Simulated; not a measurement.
input.yaml

```yaml
crystal:
  lattice:
    - [0.0, 5.8687, 5.8687]
    - [5.8687, 0.0, 5.8687]
    - [5.8687, 5.8687, 0.0]
  atoms:
    - { symbol: In, position: [0.0, 0.0, 0.0] }
    - { symbol: P, position: [0.125, 0.125, 0.125] }
    - { symbol: In, position: [0.0, 0.0, 0.5] }
    - { symbol: P, position: [0.125, 0.125, 0.625] }
    - { symbol: In, position: [0.0, 0.5, 0.0] }
    - { symbol: P, position: [0.125, 0.625, 0.125] }
    - { symbol: In, position: [0.0, 0.5, 0.5] }
    - { symbol: P, position: [0.125, 0.625, 0.625] }
    - { symbol: In, position: [0.5, 0.0, 0.0] }
    - { symbol: P, position: [0.625, 0.125, 0.125] }
    - { symbol: In, position: [0.5, 0.0, 0.5] }
    - { symbol: P, position: [0.625, 0.125, 0.625] }
    - { symbol: In, position: [0.5, 0.5, 0.0] }
    - { symbol: P, position: [0.625, 0.625, 0.125] }
    - { symbol: In, position: [0.5, 0.5, 0.5] }
    - { symbol: P, position: [0.625, 0.625, 0.625] }
    - { symbol: Cu, position: [0.8157019, 0.3107178, 0.5669319] }
basis:
  ecutwfc: 420.0
kpoints:
  mp_grid: { grid: [3, 3, 3] }
hamiltonian:
  xc: pbe
  pseudopotentials: { kind: paw, paw: { folder: soft_1 } }
scf:
  occupations: { method: fermi_dirac, width: 0.1 }
  lower_state_search: "off"
relax:
  f_tol: 0.08
  max_steps: 25
  adjacent_minimum: "off"
```

Launched with:

```bash
$ dft run input.yaml --threads 4 --pin off --max-ram 10240MiB --backend cpu --events-out ev --progress --plain --runs-dir out
```

Hardware: 4 threads of Arm Neoverse V2, with other jobs on the host.

Q: Roughly how long does this run take, and how much memory?

A: 2.1 min, with a peak of 1.3 GiB, for 11 ionic steps.
